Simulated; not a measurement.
# V2O5: a point defect seen from the nuclei (S on an O site)

How do the nuclei near a point defect see it? The defect is S on an O site in V2O5 (cell charge 0), first unrelaxed. The cell is a supercell built from a computed entry of the Materials Project. Planned: a single point, then a relaxation, then r2SCAN, then a check of dr2_threshold with ecutrho_ratio.

Computed with an electronic-structure code (DFT, PBE, plane-wave PAW, default files, scalar-relativistic, as far as a step names no other, unless a step's input says otherwise).

## 1. The structure to begin with

Symmetry: P1, No. 1, triclinic system. The conventional cell has a = 7.169 Å, b = 7.169 Å, c = 11.985 Å, α = 80.79°, β = 80.79°, γ = 82.44°. Around V (site symmetry 1) lie 5 O at 1.68 to 2.18 Å and 1 S at 2.07 Å. V (site symmetry 1) is surrounded by 6 O at 1.68 to 2.18 Å. V (site symmetry 1) is surrounded by 1 S at 1.68 Å and 5 O at 1.81 to 2.18 Å. Only part of the 56 independent sites is listed.

As a file:

```
V S O
1.0
    -1.27213    4.72428    5.24025
    -1.27213   -4.72428    5.24025
    13.32333    0.00000   -5.24025
V S O
16 1 39
Direct
  0.17503 0.43476 0.35712
  0.67503 0.93476 0.35712
  0.67503 0.43476 0.85712
  0.17503 0.93476 0.85712
  0.68476 0.42503 0.35712
  0.18476 0.92503 0.35712
  0.18476 0.42503 0.85712
  0.68476 0.92503 0.85712
  0.82497 0.56524 0.64288
  0.32497 0.06524 0.64288
  0.32497 0.56524 0.14288
  0.82497 0.06524 0.14288
  0.31524 0.57497 0.64288
  0.81524 0.07497 0.64288
  0.81524 0.57497 0.14288
  0.31524 0.07497 0.14288
  0.23388 0.17371 0.39004
  0.73388 0.67371 0.39004
  0.73388 0.17371 0.89004
  0.23388 0.67371 0.89004
  0.57629 0.51612 0.60996
  0.07629 0.01612 0.60996
  0.07629 0.51612 0.10996
  0.57629 0.01612 0.10996
  0.42371 0.48388 0.39004
  0.92371 0.98388 0.39004
  0.92371 0.48388 0.89004
  0.42371 0.98388 0.89004
  0.76612 0.82629 0.60996
  0.26612 0.32629 0.60996
  0.26612 0.82629 0.10996
  0.76612 0.32629 0.10996
  0.45260 0.38242 0.20344
  0.95260 0.88242 0.20344
  0.95260 0.38242 0.70344
  0.45260 0.88242 0.70344
  0.13242 0.20260 0.20344
  0.63242 0.70260 0.20344
  0.63242 0.20260 0.70344
  0.13242 0.70260 0.70344
  0.54740 0.61758 0.79656
  0.04740 0.11758 0.79656
  0.04740 0.61758 0.29656
  0.54740 0.11758 0.29656
  0.86758 0.79740 0.79656
  0.36758 0.29740 0.79656
  0.36758 0.79740 0.29656
  0.86758 0.29740 0.29656
  0.18239 0.56761 0.50000
  0.68239 0.06761 0.50000
  0.68239 0.56761 0.00000
  0.18239 0.06761 0.00000
  0.81761 0.43239 0.50000
  0.31761 0.93239 0.50000
  0.31761 0.43239 0.00000
  0.81761 0.93239 0.00000
```

Atom 17 of the input is the impurity.

## 2. Single point at the given positions

Input file input.yaml:

```yaml
crystal:
  lattice:
    - [-1.272127, 4.724278, 5.240246]
    - [-1.272127, -4.724278, 5.240246]
    - [13.323329, 0.0, -5.240246]
  atoms:
    - { symbol: V, position: [0.1750255, 0.4347605, 0.357123] }
    - { symbol: V, position: [0.6750255, 0.9347605, 0.357123] }
    - { symbol: V, position: [0.6750255, 0.4347605, 0.857123] }
    - { symbol: V, position: [0.1750255, 0.9347605, 0.857123] }
    - { symbol: V, position: [0.6847605, 0.4250255, 0.357123] }
    - { symbol: V, position: [0.1847605, 0.9250255, 0.357123] }
    - { symbol: V, position: [0.1847605, 0.4250255, 0.857123] }
    - { symbol: V, position: [0.6847605, 0.9250255, 0.857123] }
    - { symbol: V, position: [0.8249745, 0.5652395, 0.642877] }
    - { symbol: V, position: [0.3249745, 0.0652395, 0.642877] }
    - { symbol: V, position: [0.3249745, 0.5652395, 0.142877] }
    - { symbol: V, position: [0.8249745, 0.0652395, 0.142877] }
    - { symbol: V, position: [0.3152395, 0.5749745, 0.642877] }
    - { symbol: V, position: [0.8152395, 0.0749745, 0.642877] }
    - { symbol: V, position: [0.8152395, 0.5749745, 0.142877] }
    - { symbol: V, position: [0.3152395, 0.0749745, 0.142877] }
    - { symbol: S, position: [0.233883, 0.1737105, 0.3900405] }
    - { symbol: O, position: [0.733883, 0.6737105, 0.3900405] }
    - { symbol: O, position: [0.733883, 0.1737105, 0.8900405] }
    - { symbol: O, position: [0.233883, 0.6737105, 0.8900405] }
    - { symbol: O, position: [0.5762895, 0.516117, 0.6099595] }
    - { symbol: O, position: [0.0762895, 0.016117, 0.6099595] }
    - { symbol: O, position: [0.0762895, 0.516117, 0.1099595] }
    - { symbol: O, position: [0.5762895, 0.016117, 0.1099595] }
    - { symbol: O, position: [0.4237105, 0.483883, 0.3900405] }
    - { symbol: O, position: [0.9237105, 0.983883, 0.3900405] }
    - { symbol: O, position: [0.9237105, 0.483883, 0.8900405] }
    - { symbol: O, position: [0.4237105, 0.983883, 0.8900405] }
    - { symbol: O, position: [0.766117, 0.8262895, 0.6099595] }
    - { symbol: O, position: [0.266117, 0.3262895, 0.6099595] }
    - { symbol: O, position: [0.266117, 0.8262895, 0.1099595] }
    - { symbol: O, position: [0.766117, 0.3262895, 0.1099595] }
    - { symbol: O, position: [0.452603, 0.382419, 0.203439] }
    - { symbol: O, position: [0.952603, 0.882419, 0.203439] }
    - { symbol: O, position: [0.952603, 0.382419, 0.703439] }
    - { symbol: O, position: [0.452603, 0.882419, 0.703439] }
    - { symbol: O, position: [0.132419, 0.202603, 0.203439] }
    - { symbol: O, position: [0.632419, 0.702603, 0.203439] }
    - { symbol: O, position: [0.632419, 0.202603, 0.703439] }
    - { symbol: O, position: [0.132419, 0.702603, 0.703439] }
    - { symbol: O, position: [0.547397, 0.617581, 0.796561] }
    - { symbol: O, position: [0.047397, 0.117581, 0.796561] }
    - { symbol: O, position: [0.047397, 0.617581, 0.296561] }
    - { symbol: O, position: [0.547397, 0.117581, 0.296561] }
    - { symbol: O, position: [0.867581, 0.797397, 0.796561] }
    - { symbol: O, position: [0.367581, 0.297397, 0.796561] }
    - { symbol: O, position: [0.367581, 0.797397, 0.296561] }
    - { symbol: O, position: [0.867581, 0.297397, 0.296561] }
    - { symbol: O, position: [0.1823855, 0.5676145, 0.5] }
    - { symbol: O, position: [0.6823855, 0.0676145, 0.5] }
    - { symbol: O, position: [0.6823855, 0.5676145, 0.0] }
    - { symbol: O, position: [0.1823855, 0.0676145, 0.0] }
    - { symbol: O, position: [0.8176145, 0.4323855, 0.5] }
    - { symbol: O, position: [0.3176145, 0.9323855, 0.5] }
    - { symbol: O, position: [0.3176145, 0.4323855, 0.0] }
    - { symbol: O, position: [0.8176145, 0.9323855, 0.0] }
kpoints:
  mp_grid: { grid: [3, 3, 2] }
scf:
  occupations: { method: fermi_dirac, width: 0.01 }
hamiltonian:
  xc: pbe
  pseudopotentials: { kind: paw }
output:
  forces: true
  stress: true
  populations: true
  efg:
    quadrupole_moments_barn: { V: -0.052, S: -0.0694, O: -0.02558 }
    contact_densities: true
```

Started as:

```bash
$ dft run input.yaml --threads 4 --pin off --max-ram 8192MiB --backend cpu --events-out ev --progress --plain --runs-dir out
```

The log of the run:

```text
Warning: RAYON_NUM_THREADS=4 ignored (pool sized by the plan → 4); use --threads N
Engine: dft, x86_64-unknown-linux-gnu
Pseudopotentials: kind: paw
Pseudopotential: V, paw, valence charge 13, recommended cutoff 420 eV (normal), V.paw
Pseudopotential: S, paw, valence charge 6, recommended cutoff 420 eV (normal), S.paw
Pseudopotential: O, paw, valence charge 6, recommended cutoff 420 eV (normal), O.paw
Functional definition: PBE
  parameter kappa = 0.804
  parameter beta = 0.06672455060314922
  exchange = pbe_x(kappa = kappa, mu = beta*pi^2/3)
  correlation = pbe_c(beta = beta)
Crystal: 56 atoms, lattice volume = 596.688 Å³
Basis set: ecut = 420 eV, 11595 PW (Γ), exchange–correlation on 96×96×192 points (8 copies of the dense FFT grid, shifted against one another)
Bands: 280, of which v1, the nominal top of the filled ones, is band 224 counted from 1 (223 counted from 0)
Symmetry: 1 space group operations
Space group: P1 (ITA 1), of the structure as read, at distance tolerance 8.4e-5 Å
k-points: 10 of 18 (time reversal used)
Non-local potential: V, projectors of the file, l = 0: 3, l = 1: 2, l = 2: 3, l = 3: 1
Non-local potential: S, projectors of the file, l = 0: 2, l = 1: 2, l = 2: 2
Non-local potential: O, projectors of the file, l = 0: 2, l = 1: 2, l = 2: 1
PAW form: soft (Blöchl's): semilocal exchange-correlation on the pseudo side does not see the compensation charge
PAW one-centre angular grid: V, 590 points (default); XC on 64 Gauss nodes
PAW one-centre angular grid: S, 110 points (default); XC on 64 Gauss nodes
PAW one-centre angular grid: O, 110 points (default); XC on 64 Gauss nodes
Initial density: superposition of atomic densities (neutral atoms: chi_scale 0, normalization atom), corrected by the library's trained network
Initial wavefunctions: pseudopotential atomic-orbital guess
Functional: x = pbe(κ = 0.804, μ = 0.2195149727645171), c = pbe(β = 0.06672455060314922)
SCF iter   1: F=—  HF=-69651.032480 eV  |F-HF|=—  |Δ(HF+E_count)|=         —  Δρ=9.06e-3  dr2=8.12e-1  ethr=1.77e-3  ⟨swp⟩=5.9  Hψ=9253  notcnv=0  defer=121
preconditioner: auto → Resta (q_TF=auto, 2.601 Å⁻¹)  ε∞=10.1  [insulator: Δε(μ)=1.237 eV  Ē_g=9.003 eV  σ=0.010 eV  W_gap=1.00  n_scr=172 (ndim 8)  ℏωp=27.2 eV  f_vac=0.045  D(μ)=0.00/eV (n_scr^D=0)  ε∞_Penn≈10.1]
SCF iter   2: F=—  HF=-69651.003181 eV  |F-HF|=—  |Δ(HF+E_count)|=   2.93e-2  Δρ=8.75e-3  dr2=4.57e-1  ethr=1.81e-4  ⟨swp⟩=2.0  Hψ=4922  notcnv=0  defer=488
SCF iter   3: F=—  HF=-69650.956431 eV  |F-HF|=—  |Δ(HF+E_count)|=   4.68e-2  Δρ=3.46e-3  dr2=9.08e-2  ethr=1.02e-4  ⟨swp⟩=3.2  Hψ=4047  notcnv=0  defer=488
[... 9 lines left out ...]
SCF iter  13: F=—  HF=-69650.947359 eV  |F-HF|=—  |Δ(HF+E_count)|=   3.18e-7  Δρ=5.42e-6  dr2=2.27e-7  ethr=1.44e-10  ⟨swp⟩=2.0  Hψ=3522  notcnv=0  defer=488
SCF iter  14: F=—  HF=-69650.947359 eV  |F-HF|=—  |Δ(HF+E_count)|=   8.36e-8  Δρ=5.97e-6  dr2=2.74e-7  ethr=2.23e-11  ⟨swp⟩=8.0  Hψ=10299  notcnv=0
SCF iter  15: F=-69650.947359 eV  HF=-69650.947359 eV  |F-HF|=3.32e-9  |Δ(HF+E_count)|=   9.87e-9  Δρ=1.77e-6  dr2=2.12e-8  ethr=2.23e-11  ⟨swp⟩=2.0  Hψ=7220  notcnv=0
SCF 1 converged in 15 iterations: F = -69650.947359 eV  dr2 = 2.12e-8
SCF converged after 15 iterations
Free energy (F): -69650.947359 eV
Harris-Foulkes:  -69650.947359 eV  (|F-HF|=3.32e-9)
Internal energy: -69650.947359 eV  (E = F + TS)
E sigma→0 (E₀):  -69650.947359 eV
Fermi energy:    7.923132 eV
--- Per-component energies (eV) ---
[... 14 lines left out ...]
--- Forces (eV/Å), atoms counted from 1 ---
  atom   1  V     -1.24048854    -4.14274529     4.78132424
  atom   2  V      0.45247900     0.44403898     0.94086936
  atom   3  V      0.62193996     0.17526572     1.08137287
  atom   4  V      0.54153669     0.14478156     1.13180094
  atom   5  V      0.49823457    -0.47539833     1.11969220
  atom   6  V     -0.18363774    10.56566354   -15.41080387
[... 50 lines left out ...]
  max |Σ_I F_I| component: 8.59e-5 eV/Å
--- Stress (GPa, compression-positive) ---
       -4.230819       0.689364      -0.177135
        0.689364       0.382945      -5.563646
       -0.177134      -5.563646       1.846210
  P = ⅓ Tr σ = -0.6672 GPa (-6.672 kbar)
--- PAW observables at the nuclei: V_zz in 10²¹ V/m², potentials from the cell's mean, atoms counted from 1 ---
  atom   1  V  V_zz =    -4.642127   η = 0.9301   by run symmetry: allowed   C_q = +5.8368 MHz
            electrostatic potential = -2687.931552 V   contact ρ = 66015.890789 e/Å³
  atom   2  V  V_zz =    +3.902180   η = 0.7488   by run symmetry: allowed   C_q = -4.9064 MHz
            electrostatic potential = -2687.501849 V   contact ρ = 66015.077732 e/Å³
  atom   3  V  V_zz =    +3.820842   η = 0.5608   by run symmetry: allowed   C_q = -4.8042 MHz
            electrostatic potential = -2687.476885 V   contact ρ = 66015.120229 e/Å³
  atom   4  V  V_zz =    +3.849875   η = 0.5501   by run symmetry: allowed   C_q = -4.8407 MHz
            electrostatic potential = -2687.466828 V   contact ρ = 66015.062756 e/Å³
  atom   5  V  V_zz =    +3.765424   η = 0.6009   by run symmetry: allowed   C_q = -4.7345 MHz
            electrostatic potential = -2687.430356 V   contact ρ = 66015.031118 e/Å³
  atom   6  V  V_zz =    -5.973714   η = 0.8254   by run symmetry: allowed   C_q = +7.5111 MHz
            electrostatic potential = -2689.049466 V   contact ρ = 66014.794987 e/Å³
  atom   7  V  V_zz =    +3.785117   η = 0.5545   by run symmetry: allowed   C_q = -4.7592 MHz
            electrostatic potential = -2687.478854 V   contact ρ = 66015.116966 e/Å³
  atom   8  V  V_zz =    +3.815924   η = 0.5399   by run symmetry: allowed   C_q = -4.7980 MHz
            electrostatic potential = -2687.474145 V   contact ρ = 66015.103048 e/Å³
  atom   9  V  V_zz =    +3.773571   η = 0.5039   by run symmetry: allowed   C_q = -4.7447 MHz
            electrostatic potential = -2687.410977 V   contact ρ = 66015.150253 e/Å³
  atom  10  V  V_zz =    +3.774519   η = 0.6072   by run symmetry: allowed   C_q = -4.7459 MHz
            electrostatic potential = -2687.587738 V   contact ρ = 66014.978869 e/Å³
  atom  11  V  V_zz =    +3.835201   η = 0.5410   by run symmetry: allowed   C_q = -4.8222 MHz
            electrostatic potential = -2687.511784 V   contact ρ = 66015.150965 e/Å³
  atom  12  V  V_zz =    +3.742779   η = 0.4601   by run symmetry: allowed   C_q = -4.7060 MHz
            electrostatic potential = -2687.488465 V   contact ρ = 66015.087080 e/Å³
  atom  13  V  V_zz =    +3.776888   η = 0.5732   by run symmetry: allowed   C_q = -4.7489 MHz
            electrostatic potential = -2687.390070 V   contact ρ = 66015.163468 e/Å³
  atom  14  V  V_zz =    +3.774224   η = 0.5342   by run symmetry: allowed   C_q = -4.7455 MHz
            electrostatic potential = -2687.459686 V   contact ρ = 66015.134267 e/Å³
  atom  15  V  V_zz =    +3.747725   η = 0.4820   by run symmetry: allowed   C_q = -4.7122 MHz
            electrostatic potential = -2687.524650 V   contact ρ = 66015.231246 e/Å³
  atom  16  V  V_zz =    +3.908835   η = 0.5733   by run symmetry: allowed   C_q = -4.9148 MHz
            electrostatic potential = -2687.456246 V   contact ρ = 66014.973106 e/Å³
  atom  17  S  V_zz =    -9.267806   η = 0.0798   by run symmetry: allowed   C_q = +15.5522 MHz
            electrostatic potential = -1634.569281 V   contact ρ = 19773.528876 e/Å³
  atom  18  O  V_zz =    +1.492048   η = 0.8251   by run symmetry: allowed   C_q = -0.9229 MHz
            electrostatic potential = -622.591094 V   contact ρ = 2160.612167 e/Å³
  atom  19  O  V_zz =    +1.622043   η = 0.7865   by run symmetry: allowed   C_q = -1.0033 MHz
            electrostatic potential = -622.634214 V   contact ρ = 2160.559425 e/Å³
  atom  20  O  V_zz =    +1.655784   η = 0.7694   by run symmetry: allowed   C_q = -1.0241 MHz
            electrostatic potential = -622.639536 V   contact ρ = 2160.537830 e/Å³
  atom  21  O  V_zz =    +1.697776   η = 0.8622   by run symmetry: allowed   C_q = -1.0501 MHz
            electrostatic potential = -622.565242 V   contact ρ = 2160.439384 e/Å³
  atom  22  O  V_zz =    +1.765166   η = 0.8742   by run symmetry: allowed   C_q = -1.0918 MHz
            electrostatic potential = -622.725500 V   contact ρ = 2160.461126 e/Å³
  atom  23  O  V_zz =    +1.589401   η = 0.7200   by run symmetry: allowed   C_q = -0.9831 MHz
            electrostatic potential = -622.672747 V   contact ρ = 2160.550792 e/Å³
  atom  24  O  V_zz =    +1.745223   η = 0.8217   by run symmetry: allowed   C_q = -1.0795 MHz
            electrostatic potential = -622.630519 V   contact ρ = 2160.533122 e/Å³
  atom  25  O  V_zz =    -1.931542   η = 0.4392   by run symmetry: allowed   C_q = +1.1947 MHz
            electrostatic potential = -622.525584 V   contact ρ = 2160.589604 e/Å³
  atom  26  O  V_zz =    -1.339924   η = 0.8151   by run symmetry: allowed   C_q = +0.8288 MHz
            electrostatic potential = -622.659050 V   contact ρ = 2160.589953 e/Å³
  atom  27  O  V_zz =    +1.605000   η = 0.7888   by run symmetry: allowed   C_q = -0.9927 MHz
            electrostatic potential = -622.639412 V   contact ρ = 2160.554681 e/Å³
  atom  28  O  V_zz =    +1.610250   η = 0.8114   by run symmetry: allowed   C_q = -0.9960 MHz
            electrostatic potential = -622.627073 V   contact ρ = 2160.568484 e/Å³
  atom  29  O  V_zz =    +1.686298   η = 0.7655   by run symmetry: allowed   C_q = -1.0430 MHz
            electrostatic potential = -622.621678 V   contact ρ = 2160.548643 e/Å³
  atom  30  O  V_zz =    +1.465782   η = 0.5552   by run symmetry: allowed   C_q = -0.9066 MHz
            electrostatic potential = -622.502484 V   contact ρ = 2160.503243 e/Å³
  atom  31  O  V_zz =    +1.469597   η = 0.8032   by run symmetry: allowed   C_q = -0.9090 MHz
            electrostatic potential = -622.615838 V   contact ρ = 2160.605546 e/Å³
  atom  32  O  V_zz =    +1.700190   η = 0.7032   by run symmetry: allowed   C_q = -1.0516 MHz
            electrostatic potential = -622.672552 V   contact ρ = 2160.508441 e/Å³
  atom  33  O  V_zz =    -4.513951   η = 0.5248   by run symmetry: allowed   C_q = +2.7920 MHz
            electrostatic potential = -622.793652 V   contact ρ = 2158.373038 e/Å³
  atom  34  O  V_zz =    -4.425918   η = 0.1993   by run symmetry: allowed   C_q = +2.7375 MHz
            electrostatic potential = -622.827487 V   contact ρ = 2158.451711 e/Å³
  atom  35  O  V_zz =    -4.494765   η = 0.4883   by run symmetry: allowed   C_q = +2.7801 MHz
            electrostatic potential = -622.749891 V   contact ρ = 2158.424148 e/Å³
  atom  36  O  V_zz =    -4.612408   η = 0.5044   by run symmetry: allowed   C_q = +2.8529 MHz
            electrostatic potential = -622.828115 V   contact ρ = 2158.340649 e/Å³
  atom  37  O  V_zz =    -4.939583   η = 0.4895   by run symmetry: allowed   C_q = +3.0552 MHz
            electrostatic potential = -622.616971 V   contact ρ = 2158.535675 e/Å³
  atom  38  O  V_zz =    -4.448120   η = 0.4869   by run symmetry: allowed   C_q = +2.7513 MHz
            electrostatic potential = -622.821845 V   contact ρ = 2158.412424 e/Å³
  atom  39  O  V_zz =    -4.479363   η = 0.4956   by run symmetry: allowed   C_q = +2.7706 MHz
            electrostatic potential = -622.782885 V   contact ρ = 2158.395462 e/Å³
  atom  40  O  V_zz =    -4.513900   η = 0.4759   by run symmetry: allowed   C_q = +2.7919 MHz
            electrostatic potential = -622.715059 V   contact ρ = 2158.439507 e/Å³
  atom  41  O  V_zz =    -4.578839   η = 0.4861   by run symmetry: allowed   C_q = +2.8321 MHz
            electrostatic potential = -622.766369 V   contact ρ = 2158.398451 e/Å³
  atom  42  O  V_zz =    -4.581812   η = 0.4722   by run symmetry: allowed   C_q = +2.8340 MHz
            electrostatic potential = -622.778430 V   contact ρ = 2158.410460 e/Å³
  atom  43  O  V_zz =    -4.305055   η = 0.3171   by run symmetry: allowed   C_q = +2.6628 MHz
            electrostatic potential = -623.017475 V   contact ρ = 2158.803476 e/Å³
  atom  44  O  V_zz =    -4.254830   η = 0.5286   by run symmetry: allowed   C_q = +2.6317 MHz
            electrostatic potential = -622.724424 V   contact ρ = 2158.319468 e/Å³
  atom  45  O  V_zz =    -4.579072   η = 0.4963   by run symmetry: allowed   C_q = +2.8323 MHz
            electrostatic potential = -622.770509 V   contact ρ = 2158.394803 e/Å³
  atom  46  O  V_zz =    -4.514079   η = 0.4750   by run symmetry: allowed   C_q = +2.7921 MHz
            electrostatic potential = -622.808462 V   contact ρ = 2158.393229 e/Å³
  atom  47  O  V_zz =    -4.635938   η = 0.5748   by run symmetry: allowed   C_q = +2.8674 MHz
            electrostatic potential = -623.058481 V   contact ρ = 2158.228165 e/Å³
  atom  48  O  V_zz =    -5.139867   η = 0.2943   by run symmetry: allowed   C_q = +3.1791 MHz
            electrostatic potential = -622.652866 V   contact ρ = 2158.441657 e/Å³
  atom  49  O  V_zz =    -3.974541   η = 0.7651   by run symmetry: allowed   C_q = +2.4583 MHz
            electrostatic potential = -622.658721 V   contact ρ = 2159.504043 e/Å³
  atom  50  O  V_zz =    +3.647636   η = 0.9744   by run symmetry: allowed   C_q = -2.2561 MHz
            electrostatic potential = -622.822130 V   contact ρ = 2159.289126 e/Å³
  atom  51  O  V_zz =    +3.616791   η = 0.9525   by run symmetry: allowed   C_q = -2.2371 MHz
            electrostatic potential = -622.866643 V   contact ρ = 2159.372011 e/Å³
  atom  52  O  V_zz =    +3.608821   η = 0.9674   by run symmetry: allowed   C_q = -2.2321 MHz
            electrostatic potential = -622.811462 V   contact ρ = 2159.385101 e/Å³
  atom  53  O  V_zz =    +3.633332   η = 0.9143   by run symmetry: allowed   C_q = -2.2473 MHz
            electrostatic potential = -622.772603 V   contact ρ = 2159.324583 e/Å³
  atom  54  O  V_zz =    -3.334135   η = 0.9129   by run symmetry: allowed   C_q = +2.0622 MHz
            electrostatic potential = -623.061221 V   contact ρ = 2159.274026 e/Å³
  atom  55  O  V_zz =    +3.612290   η = 0.9336   by run symmetry: allowed   C_q = -2.2343 MHz
            electrostatic potential = -622.863975 V   contact ρ = 2159.367391 e/Å³
  atom  56  O  V_zz =    +3.684962   η = 0.8711   by run symmetry: allowed   C_q = -2.2792 MHz
            electrostatic potential = -622.840048 V   contact ρ = 2159.356916 e/Å³
--- Band table (eV; the first three rows and the last of 10) ---
[... 4 lines left out ...]
--- Löwdin populations: 56 sites ---
  site symbol       q [e]
[... 56 lines left out ...]
  spilling = 0.003304 (of n_electrons = 448.000000)
```

Run time: 67 s. Hardware: 4 threads of an x86-64 CPU, shared host; peak memory 3.8 GiB.

The run ends with gap on the mesh 1.16 eV, largest force 18.686 eV/Å, pressure -0.7 GPa.

Like atoms gathered into sites: 11 of 56, those nearest the defect, the farthest of each element and the two largest gradients.

```tsv
site	atoms	distance from the defect (Å)	V_zz (10²¹ V/m²)	η	C_Q (MHz)
S	17	0.00	-9.27	0.08	15.6 (³³S)
V6	6	1.68	-5.97	0.83	7.51 (⁵¹V)
V1	1	2.07	-4.64	0.93	5.84 (⁵¹V)
O37	37	2.54	-4.94	0.49	3.06 (¹⁷O)
O48	48	2.62	-5.14	0.29	3.18 (¹⁷O)
O49	49	2.64	-3.97	0.77	2.46 (¹⁷O)
O54	54	2.66	-3.33	0.91	2.06 (¹⁷O)
O34	34	2.68	-4.43	0.20	2.74 (¹⁷O)
O47	47	2.70	-4.64	0.57	2.87 (¹⁷O)
O28	28	6.67	1.61	0.81	-0.996 (¹⁷O)
V4	4	6.70	3.85	0.55	-4.84 (⁵¹V)
```

C_Q = eQV_zz/h, which is 24.18 MHz for Q = 1 b and V_zz = 10²¹ V/m²; η = (V_xx − V_yy)/V_zz. Nuclear quadrupole moments: year-2017 set (Pyykkö).

Direction of the V_zz axis (Cartesian unit vector):

```tsv
site	atom	x	y	z
V2	2	0.28	-0.65	0.70
V3	3	0.29	-0.61	0.74
V4	4	0.31	-0.60	0.74
V5	5	0.28	0.61	0.74
V6	6	-0.18	-0.68	0.71
V7	7	0.30	0.60	0.74
V8	8	0.29	0.60	0.74
V9	9	0.31	-0.59	0.75
V10	10	0.26	-0.61	0.75
```

[end of part 1 of 4]
